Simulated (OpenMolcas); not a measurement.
# At²⁺: RASSCF and RASPT2 terms and fine-structure levels

Which level of At²⁺ lies lowest, and where do the others fall? The reference wave functions come first, then spin-orbit coupling, then second-order correlation under several settings.

Method: state-averaged RASSCF and RASPT2, spin-orbit coupling by RASSI with atomic mean-field integrals. Code: OpenMolcas 26.06.

### Step 1. Starting point

* Species: At²⁺ (astatine, Z = 85, 83 electrons)
* Basis: ANO-R2 [8s7p5d3f1g], 84 functions
* Scalar Hamiltonian: X2C, finite nucleus
* Inactive shells: 1s 2s 2p 3s 3p 3d 4s 4p 4d 4f 5s 5p 5d
* Active space: 5 electrons in 9 orbitals (RAS2 6s 6p; RAS3 6d, at most 2 electrons)
* Some configurations of this space: 6p⁵, 6s 6p⁴, 6s² 6p³
* Orbitals: optimised for each spin and parity, averaged over the low roots

The outer shells:

6p5
```
6p [↑↓][↑↓][↑ ]
```

6s 6p4
```
6s [↑ ]
6p [↑↓][↑ ][↑ ]
```

6s2 6p3
```
6s [↑↓]
6p [↑ ][↑ ][↑ ]
```

The work runs as a chain of OpenMolcas steps in one folder; each step below is one input file. Labels, J, g values, rates, χT and fits are worked out afterwards by a script from the matrices that RASSI stores.

### Step 2. Basis and integrals

File a.inp:

```
&GATEWAY
Coord
1

At 0.0 0.0 0.0
Basis=ANO-R2
Group=XYZ
NoMove
AngMom=0.0 0.0 0.0
AMFI
&SEWARD
```

The program printed:

```text
Basis set label: AT.ANO-R...8S7P5D3F1G.

      Electronic valence basis set:
      ------------------
      Associated Effective Charge  85.000000 au
      Associated Actual Charge     85.000000 au
      Nuclear Model: Finite nucleus - Gaussian distribution
        Gaussian exponent, Xi/bohr**(-2):  1.36903E+08

      Shell  nPrim  nBasis  Cartesian Spherical Contaminant
         s      25       8        X
         p      22       7        X
         d      14       5                 X
         f       9       3                 X
         g       6       1                 X
                  Relativistic X2C integrals
                  Atomic mean-field integrals
```

### Step 3. Start orbitals from a smaller active space

File a.inp:

```
&RASSCF
FileOrb=start.orb
Symmetry=2
Spin=4
nActEl=5 0 0
Inactive=20 19
Ras2=1 3
CIRoot=1 1 1
SDav=1
CIMx=300
Iter=120 100
PrWF=0.3
OrbListing=Nothing
MaxOrb=0
Atom
>>> COPY $Project.JobIph JOBPRE
```

Its output is not shown; its orbitals start the next step.

### Step 4. RASSCF: quartets of odd parity, 1 root

File a.inp:

```
&RASSCF
FileOrb=start.orb
Symmetry=2
Spin=4
nActEl=5 0 2
Inactive=20 19
Ras2=1 3
Ras3=5 0
CIRoot=1 1 1
SDav=186
CIMx=300
Iter=120 100
PrWF=0.3
OrbListing=Nothing
MaxOrb=0
Thrs=2.0e-7 1.0e-1 5.0e-4
Atom
>>> COPY $Project.JobIph JOB001
```

The program printed, shortened:

```text
[...]
      Number of active orbitals                  9
[...]
      Spin quantum number                      1.5
[...]
      Active orbitals                            6   3
[...]
      Number of CSFs                           186
      Number of root(s) required                 1
[...]
      Convergence after  4 iterations
[...]
      Natural orbitals and occupation numbers for root  1
      sym 1:   1.978644   0.006255   0.006255   0.006255   0.006255   0.006255
      sym 2:   0.996693   0.996693   0.996693
::    RASSCF root number  1 Total energy: -22866.55520716
```

### Step 5. Reference wave functions, doublets of odd parity, 8 roots

File a.inp:

```
&RASSCF
FileOrb=start.orb
Symmetry=2
Spin=2
nActEl=5 0 2
Inactive=20 19
Ras2=1 3
Ras3=5 0
CIRoot=8 8 1
SDav=381
CIMx=300
Iter=120 100
PrWF=0.3
OrbListing=Nothing
MaxOrb=0
Thrs=2.0e-7 1.0e-1 5.0e-4
Atom
>>> COPY $Project.JobIph JOB002
```

The program printed, shortened:

```text
[...]
      Number of active orbitals                  9
[...]
      Spin quantum number                      0.5
[...]
      Active orbitals                            6   3
[...]
      Number of CSFs                           381
      Number of root(s) required                 8
[...]
      Convergence after  6 iterations
[...]
      Natural orbitals and occupation numbers for root  1
      sym 1:   1.978109   0.006410   0.012211   0.003246   0.006268   0.007371
      sym 2:   0.995619   0.995378   0.995388
      Natural orbitals and occupation numbers for root  2
      sym 1:   1.978109   0.007371   0.006307   0.003245   0.012211   0.006373
      sym 2:   0.995380   0.995619   0.995386
      Natural orbitals and occupation numbers for root  3
      sym 1:   1.978109   0.012211   0.007016   0.007371   0.005458   0.003451
      sym 2:   0.995450   0.995331   0.995603
::    RASSCF root number  1 Total energy: -22866.48257372
::    RASSCF root number  2 Total energy: -22866.48257372
[...]
::    RASSCF root number  5 Total energy: -22866.48257372
::    RASSCF root number  6 Total energy: -22866.43912677
::    RASSCF root number  7 Total energy: -22866.43912677
::    RASSCF root number  8 Total energy: -22866.43912677
```

### Step 6. Reference wave functions, quartets of even parity, 3 roots

File a.inp:

```
&RASSCF
FileOrb=start.orb
Symmetry=1
Spin=4
nActEl=5 0 2
Inactive=20 19
Ras2=1 3
Ras3=5 0
CIRoot=3 3 1
SDav=198
CIMx=300
Iter=120 100
PrWF=0.3
OrbListing=Nothing
MaxOrb=0
Thrs=2.0e-7 1.0e-1 5.0e-4
Atom
>>> COPY $Project.JobIph JOB003
```

The program printed, shortened:

```text
[...]
      Number of active orbitals                  9
[...]
      Spin quantum number                      1.5
[...]
      Active orbitals                            6   3
[...]
      Number of CSFs                           198
      Number of root(s) required                 3
[...]
      Convergence after  4 iterations
[...]
      Natural orbitals and occupation numbers for root  1
      sym 1:   1.188781   0.085745   0.003979   0.003979   0.065337   0.065337
      sym 2:   0.939269   1.708306   0.939269
      Natural orbitals and occupation numbers for root  2
      sym 1:   1.188781   0.003979   0.003979   0.085745   0.065337   0.065337
      sym 2:   0.939269   1.708306   0.939269
      Natural orbitals and occupation numbers for root  3
      sym 1:   1.188781   0.003979   0.065337   0.003979   0.085745   0.065337
      sym 2:   1.708306   0.939269   0.939269
::    RASSCF root number  1 Total energy: -22866.08613185
::    RASSCF root number  2 Total energy: -22866.08613185
::    RASSCF root number  3 Total energy: -22866.08613185
```

### Step 7. Reference wave functions, doublets of even parity, 8 roots

File a.inp:

```
&RASSCF
FileOrb=start.orb
Symmetry=1
Spin=2
nActEl=5 0 2
Inactive=20 19
Ras2=1 3
Ras3=5 0
CIRoot=8 8 1
SDav=354
CIMx=300
Iter=120 100
PrWF=0.3
OrbListing=Nothing
MaxOrb=0
Thrs=2.0e-7 1.0e-1 5.0e-4
Atom
>>> COPY $Project.JobIph JOB004
```

The program printed, shortened:

```text
[...]
      Number of active orbitals                  9
[...]
      Spin quantum number                      0.5
[...]
      Active orbitals                            6   3
[...]
      Number of CSFs                           354
      Number of root(s) required                 8
[...]
      Convergence after  7 iterations
[...]
      Natural orbitals and occupation numbers for root  1
      sym 1:   1.382772   0.145596   0.080078   0.014142   0.101660   0.079485
      sym 2:   0.786803   0.779148   1.630315
      Natural orbitals and occupation numbers for root  2
      sym 1:   1.382772   0.081696   0.077811   0.145596   0.101660   0.014198
      sym 2:   0.758258   1.629590   0.808418
      Natural orbitals and occupation numbers for root  3
      sym 1:   1.382772   0.047280   0.145594   0.101662   0.026448   0.099978
      sym 2:   1.471460   0.522267   1.202539
::    RASSCF root number  1 Total energy: -22866.00491324
::    RASSCF root number  2 Total energy: -22866.00491324
[...]
::    RASSCF root number  5 Total energy: -22866.00491324
::    RASSCF root number  6 Total energy: -22865.98545449
::    RASSCF root number  7 Total energy: -22865.98545449
::    RASSCF root number  8 Total energy: -22865.98545449
```

### Step 8. RASSI: spin-orbit coupling between the states

File a.inp:

```
&RASSI
NrOfJobIphs=4 1 8 3 8
1
1 2 3 4 5 6 7 8
1 2 3
1 2 3 4 5 6 7 8
IphNames
JOB001
JOB002
JOB003
JOB004
EJob
SpinOrbit
DIPRint=1.0
SOCoupling=1000.0
Subsets=2
MEES
Property=10
'ANGMOM' 1 'ANGMOM' 2 'ANGMOM' 3 'MLTPL  1' 1 'MLTPL  1' 2 'MLTPL  1' 3
'AMFI' 1 'AMFI' 2 'AMFI' 3 'MLTPL  2' 6
SOProperty=3
'ANGMOM' 1 'ANGMOM' 2 'ANGMOM' 3
```

The program printed, shortened:

```text
[...]
Eigenvalues of complex Hamiltonian:
   -----------------------------------
  (Shifted by EMIN (a.u.) =     -22866.5552071550)
 SO State       Relative EMIN(au)   Rel lowest level(eV)    D:o, cm**(-1)     J-value
     1            -0.0520742199        0.0000000001              0.0000         1.0
     2            -0.0520742199        0.0000000000              0.0000         1.4
     3            -0.0520742199        0.0000000000              0.0000         1.4
     4            -0.0520742199        0.0000000001              0.0000         0.9
     5             0.0398984963        2.5027051031          20185.6780         0.9
     6             0.0398984963        2.5027051031          20185.6780         0.9
     7             0.0398984963        2.5027051030          20185.6780         1.3
     8             0.0398984963        2.5027051030          20185.6780         1.4
     9             0.0726466108        3.3938266970          27373.0583         1.5
    10             0.0726466108        3.3938266970          27373.0583         2.0
    11             0.0726466108        3.3938266970          27373.0583         1.5
[...]
```

Time for these steps: 41 s (1 thread, shared host).

Spin-free terms, from the roots grouped by L:

```tsv
configuration	term	E (cm⁻¹)
6s² 6p³	⁴S°	0.0
6s² 6p³	²D°	15941
6s² 6p³	²P°	25477
6s 6p⁴	⁴P	102950
```

Fine-structure levels, from the RASSI matrices grouped by J:

| Configuration | Term | J | E (cm⁻¹) | g | Leading % |
| --- | --- | --- | --- | --- | --- |
| 6s² 6p³ | ⁴S° | 3/2 | 0.0 | 1.660 | 59 |
| 6s² 6p³ | ²D° | 3/2 | 20186 | 1.230 | 59 |
| 6s² 6p³ | ²D° | 5/2 | 27373 | 1.200 | 100 |
| 6s² 6p³ | ²P° | 1/2 | 36984 | 0.666 | 100 |
| 6s² 6p³ | ²P° | 3/2 | 55476 | 1.246 | 63 |
| 6s 6p⁴ | ⁴P | 5/2 | 103154 | 1.553 | 88 |

The table of levels holds 6 of 12 computed; the rest, higher up, is left out.

### Step 9. CASPT2: IPEA 0.25, imaginary shift 0.1 (closed shells correlated: 5d)

File a.inp:

```
>>> COPY JOB001 $Project.JobIph
&CASPT2
Multistate=1 1
Frozen=15 19
IPEA=0.25
Imaginary=0.1
MaxIter=60
WThr=0.0 0.3 0.05
PrWF=0.5
NoMix
>>> COPY JOB002 $Project.JobIph
&CASPT2
Multistate=8 1 2 3 4 5 6 7 8
Frozen=15 19
IPEA=0.25
Imaginary=0.1
MaxIter=60
WThr=0.0 0.3 0.05
PrWF=0.5
NoMix
>>> COPY JOB003 $Project.JobIph
&CASPT2
Multistate=3 1 2 3
Frozen=15 19
IPEA=0.25
Imaginary=0.1
MaxIter=60
WThr=0.0 0.3 0.05
PrWF=0.5
NoMix
>>> COPY JOB004 $Project.JobIph
&CASPT2
Multistate=8 1 2 3 4 5 6 7 8
Frozen=15 19
IPEA=0.25
Imaginary=0.1
MaxIter=60
WThr=0.0 0.3 0.05
PrWF=0.5
NoMix
```

The program printed:

```text
Orbital specifications:
      -----------------------

      Symmetry species                           1   2
                                                ag  au
      Frozen orbitals                           15  19
      Inactive orbitals                          5   0
      Active orbitals                            6   3
      Secondary orbitals                        16  20
      Deleted orbitals                           0   0
      Number of basis functions                 42  42
Type of calculation                        SS-CASPT2
      Fock operator                              state-specific
      IPEA shift                                 0.25
      Real shift                                 0.00
      Imaginary shift                            0.10
      The input orbitals will be transformed to quasi-canonical
Reference energy:      -22866.5552071550
      E2 (Non-variational):      -0.4527540463
      Shift correction:          -0.0001279473
      E2 (Variational):          -0.4528819937
      Total energy:          -22867.0080891487
      Residual norm:              0.0000002898
      Reference weight:           0.93525
      Contributions to the CASPT2 correlation energy
      Active & Virtual Only:         -0.0181087934
      One Inactive Excited:          -0.1476356863
      Two Inactive Excited:          -0.2870095666
::    CASPT2 Root  1     Total energy: -22867.00808915
Orbital specifications:
      -----------------------

      Symmetry species                           1   2
                                                ag  au
      Frozen orbitals                           15  19
      Inactive orbitals                          5   0
      Active orbitals                            6   3
      Secondary orbitals                        16  20
      Deleted orbitals                           0   0
      Number of basis functions                 42  42
Type of calculation                        MS-CASPT2
      Fock operator                              state-specific
      IPEA shift                                 0.25
      Real shift                                 0.00
      Imaginary shift                            0.10
      The input orbitals will be transformed to quasi-canonical
Reference energy:      -22866.4825737175
      E2 (Non-variational):      -0.4602000174
      Shift correction:          -0.0001461318
      E2 (Variational):          -0.4603461492
      Total energy:          -22866.9429198667
      Residual norm:              0.0000006273
      Reference weight:           0.93248
      Contributions to the CASPT2 correlation energy
      Active & Virtual Only:         -0.0242755405
      One Inactive Excited:          -0.1488958696
      Two Inactive Excited:          -0.2870286073
Reference energy:      -22866.4825737175
      E2 (Non-variational):      -0.4601996012
      Shift correction:          -0.0001461199
      E2 (Variational):          -0.4603457211
      Total energy:          -22866.9429194386
      Residual norm:              0.0000006271
      Reference weight:           0.93248
      Contributions to the CASPT2 correlation energy
      Active & Virtual Only:         -0.0242747537
      One Inactive Excited:          -0.1488962386
      Two Inactive Excited:          -0.2870286089
::    CASPT2 Root  1     Total energy: -22866.94291987
::    CASPT2 Root  2     Total energy: -22866.94291944
::    CASPT2 Root  3     Total energy: -22866.94289906
::    CASPT2 Root  4     Total energy: -22866.94291579
::    CASPT2 Root  5     Total energy: -22866.94289095
::    CASPT2 Root  6     Total energy: -22866.89985756
::    CASPT2 Root  7     Total energy: -22866.89985553
::    CASPT2 Root  8     Total energy: -22866.89985609
::    MS-CASPT2 Root  1     Total energy: -22866.94300649
::    MS-CASPT2 Root  2     Total energy: -22866.94293084
::    MS-CASPT2 Root  3     Total energy: -22866.94291830
::    MS-CASPT2 Root  4     Total energy: -22866.94291608
::    MS-CASPT2 Root  5     Total energy: -22866.94277341
::    MS-CASPT2 Root  6     Total energy: -22866.89985755
::    MS-CASPT2 Root  7     Total energy: -22866.89985609
::    MS-CASPT2 Root  8     Total energy: -22866.89985553
Orbital specifications:
      -----------------------

      Symmetry species                           1   2
                                                ag  au
      Frozen orbitals                           15  19
      Inactive orbitals                          5   0
      Active orbitals                            6   3
      Secondary orbitals                        16  20
      Deleted orbitals                           0   0
      Number of basis functions                 42  42
Type of calculation                        MS-CASPT2
      Fock operator                              state-specific
      IPEA shift                                 0.25
      Real shift                                 0.00
      Imaginary shift                            0.10
      The input orbitals will be transformed to quasi-canonical
Reference energy:      -22866.0861318528
      E2 (Non-variational):      -0.4311766606
      Shift correction:          -0.0001473699
      E2 (Variational):          -0.4313240306
      Total energy:          -22866.5174558833
      Residual norm:              0.0000001887
      Reference weight:           0.93776
      Contributions to the CASPT2 correlation energy
      Active & Virtual Only:         -0.0166355685
      One Inactive Excited:          -0.1276258193
      Two Inactive Excited:          -0.2869152728
Reference energy:      -22866.0861318528
      E2 (Non-variational):      -0.4311636380
      Shift correction:          -0.0001470412
      E2 (Variational):          -0.4313106792
      Total energy:          -22866.5174425320
      Residual norm:              0.0000001914
      Reference weight:           0.93778
      Contributions to the CASPT2 correlation energy
      Active & Virtual Only:         -0.0166440981
      One Inactive Excited:          -0.1276042622
      Two Inactive Excited:          -0.2869152776
::    CASPT2 Root  1     Total energy: -22866.51745588
::    CASPT2 Root  2     Total energy: -22866.51744253
::    CASPT2 Root  3     Total energy: -22866.51744542
::    MS-CASPT2 Root  1     Total energy: -22866.51745588
::    MS-CASPT2 Root  2     Total energy: -22866.51744542
::    MS-CASPT2 Root  3     Total energy: -22866.51744253
Orbital specifications:
      -----------------------

      Symmetry species                           1   2
                                                ag  au
      Frozen orbitals                           15  19
      Inactive orbitals                          5   0
      Active orbitals                            6   3
      Secondary orbitals                        16  20
      Deleted orbitals                           0   0
      Number of basis functions                 42  42
Type of calculation                        MS-CASPT2
      Fock operator                              state-specific
      IPEA shift                                 0.25
      Real shift                                 0.00
      Imaginary shift                            0.10
      The input orbitals will be transformed to quasi-canonical
Reference energy:      -22866.0049132402
      E2 (Non-variational):      -0.4425355111
      Shift correction:          -0.0001777535
      E2 (Variational):          -0.4427132646
      Total energy:          -22866.4476265048
      Residual norm:              0.0000009770
      Reference weight:           0.93507
      Contributions to the CASPT2 correlation energy
      Active & Virtual Only:         -0.0211685526
      One Inactive Excited:          -0.1346415903
      Two Inactive Excited:          -0.2867253682
Reference energy:      -22866.0049132402
      E2 (Non-variational):      -0.4425328221
      Shift correction:          -0.0001772265
      E2 (Variational):          -0.4427100486
      Total energy:          -22866.4476232888
      Residual norm:              0.0000009734
      Reference weight:           0.93507
      Contributions to the CASPT2 correlation energy
      Active & Virtual Only:         -0.0211657344
      One Inactive Excited:          -0.1346417451
      Two Inactive Excited:          -0.2867253426
::    CASPT2 Root  1     Total energy: -22866.44762650
::    CASPT2 Root  2     Total energy: -22866.44762329
::    CASPT2 Root  3     Total energy: -22866.44744412
::    CASPT2 Root  4     Total energy: -22866.44756394
::    CASPT2 Root  5     Total energy: -22866.44758639
::    CASPT2 Root  6     Total energy: -22866.43239808
::    CASPT2 Root  7     Total energy: -22866.43239918
::    CASPT2 Root  8     Total energy: -22866.43239560
::    MS-CASPT2 Root  1     Total energy: -22866.44776884
::    MS-CASPT2 Root  2     Total energy: -22866.44766985
::    MS-CASPT2 Root  3     Total energy: -22866.44764375
::    MS-CASPT2 Root  4     Total energy: -22866.44750216
::    MS-CASPT2 Root  5     Total energy: -22866.44725964
::    MS-CASPT2 Root  6     Total energy: -22866.43239918
::    MS-CASPT2 Root  7     Total energy: -22866.43239808
::    MS-CASPT2 Root  8     Total energy: -22866.43239560
```

Time for this run: 20 s (1 thread, shared host).

SS-RASPT2: lowest energy less the reference's lowest, -0.4529 hartree; reference weights 0.932 to 0.938. These are the single-state energies of the run (the lines without MS-).

Levels with spin-orbit coupling, from the RASSI matrix with the averaged CASPT2 term energies on its diagonal:

| Configuration | Term | J | E (cm⁻¹) | g | Leading % |
| --- | --- | --- | --- | --- | --- |
| 6s² 6p³ | ⁴S° | 3/2 | 0.0 | 1.627 | 56 |
| 6s² 6p³ | ²D° | 3/2 | 19810 | 1.257 | 58 |
| 6s² 6p³ | ²D° | 5/2 | 26460 | 1.200 | 100 |
| 6s² 6p³ | ²P° | 1/2 | 35980 | 0.666 | 100 |
| 6s² 6p³ | ²P° | 3/2 | 54660 | 1.252 | 63 |

Transitions at SS-RASPT2 energies (vacuum wavelengths; branching counts decays inside the model space alone):

```tsv
upper	lower	type	λ (nm)	A (s-1)	branching %
6s² 6p³ ²P°_3/2	6s² 6p³ ⁴S°_3/2	M1	183	3.70e+01	5.2
6s² 6p³ ²P°_3/2	6s² 6p³ ⁴S°_3/2	E2	183	1.23e-01	0.0
6s² 6p³ ²P°_1/2	6s² 6p³ ⁴S°_3/2	M1	277.9	2.50e+02	87.5
6s² 6p³ ²P°_1/2	6s² 6p³ ⁴S°_3/2	E2	277.9	2.78e+01	9.8
6s² 6p³ ²P°_3/2	6s² 6p³ ²D°_3/2	M1	286.9	4.81e+02	67.5
6s² 6p³ ²P°_3/2	6s² 6p³ ²D°_3/2	E2	286.9	1.63e+01	2.3
6s² 6p³ ²P°_3/2	6s² 6p³ ²D°_5/2	M1	354.6	1.00e+02	14.0
6s² 6p³ ²P°_3/2	6s² 6p³ ²D°_5/2	E2	354.6	3.98e+01	5.6
6s² 6p³ ²D°_5/2	6s² 6p³ ⁴S°_3/2	M1	377.9	2.95e+01	73.0
6s² 6p³ ²D°_5/2	6s² 6p³ ⁴S°_3/2	E2	377.9	9.05e+00	22.4
6s² 6p³ ²D°_3/2	6s² 6p³ ⁴S°_3/2	M1	504.8	1.59e+02	99.2
6s² 6p³ ²D°_3/2	6s² 6p³ ⁴S°_3/2	E2	504.8	1.24e+00	0.8
6s² 6p³ ²P°_3/2	6s² 6p³ ²P°_1/2	M1	535.4	3.70e+01	5.2
6s² 6p³ ²P°_3/2	6s² 6p³ ²P°_1/2	E2	535.4	9.08e-01	0.1
6s² 6p³ ²P°_1/2	6s² 6p³ ²D°_3/2	M1	618.3	5.63e+00	2.0
6s² 6p³ ²P°_1/2	6s² 6p³ ²D°_3/2	E2	618.3	1.96e+00	0.7
6s² 6p³ ²P°_1/2	6s² 6p³ ²D°_5/2	E2	1050	1.58e-01	0.1
6s² 6p³ ²D°_5/2	6s² 6p³ ²D°_3/2	M1	1504	1.84e+00	4.6
6s² 6p³ ²D°_5/2	6s² 6p³ ²D°_3/2	E2	1504	2.24e-03	0.0
```

[end of part 1 of 2]

Run times: 3 timed runs behind this needed 19 to 41 s of wall time each, on one thread (processor not recorded).
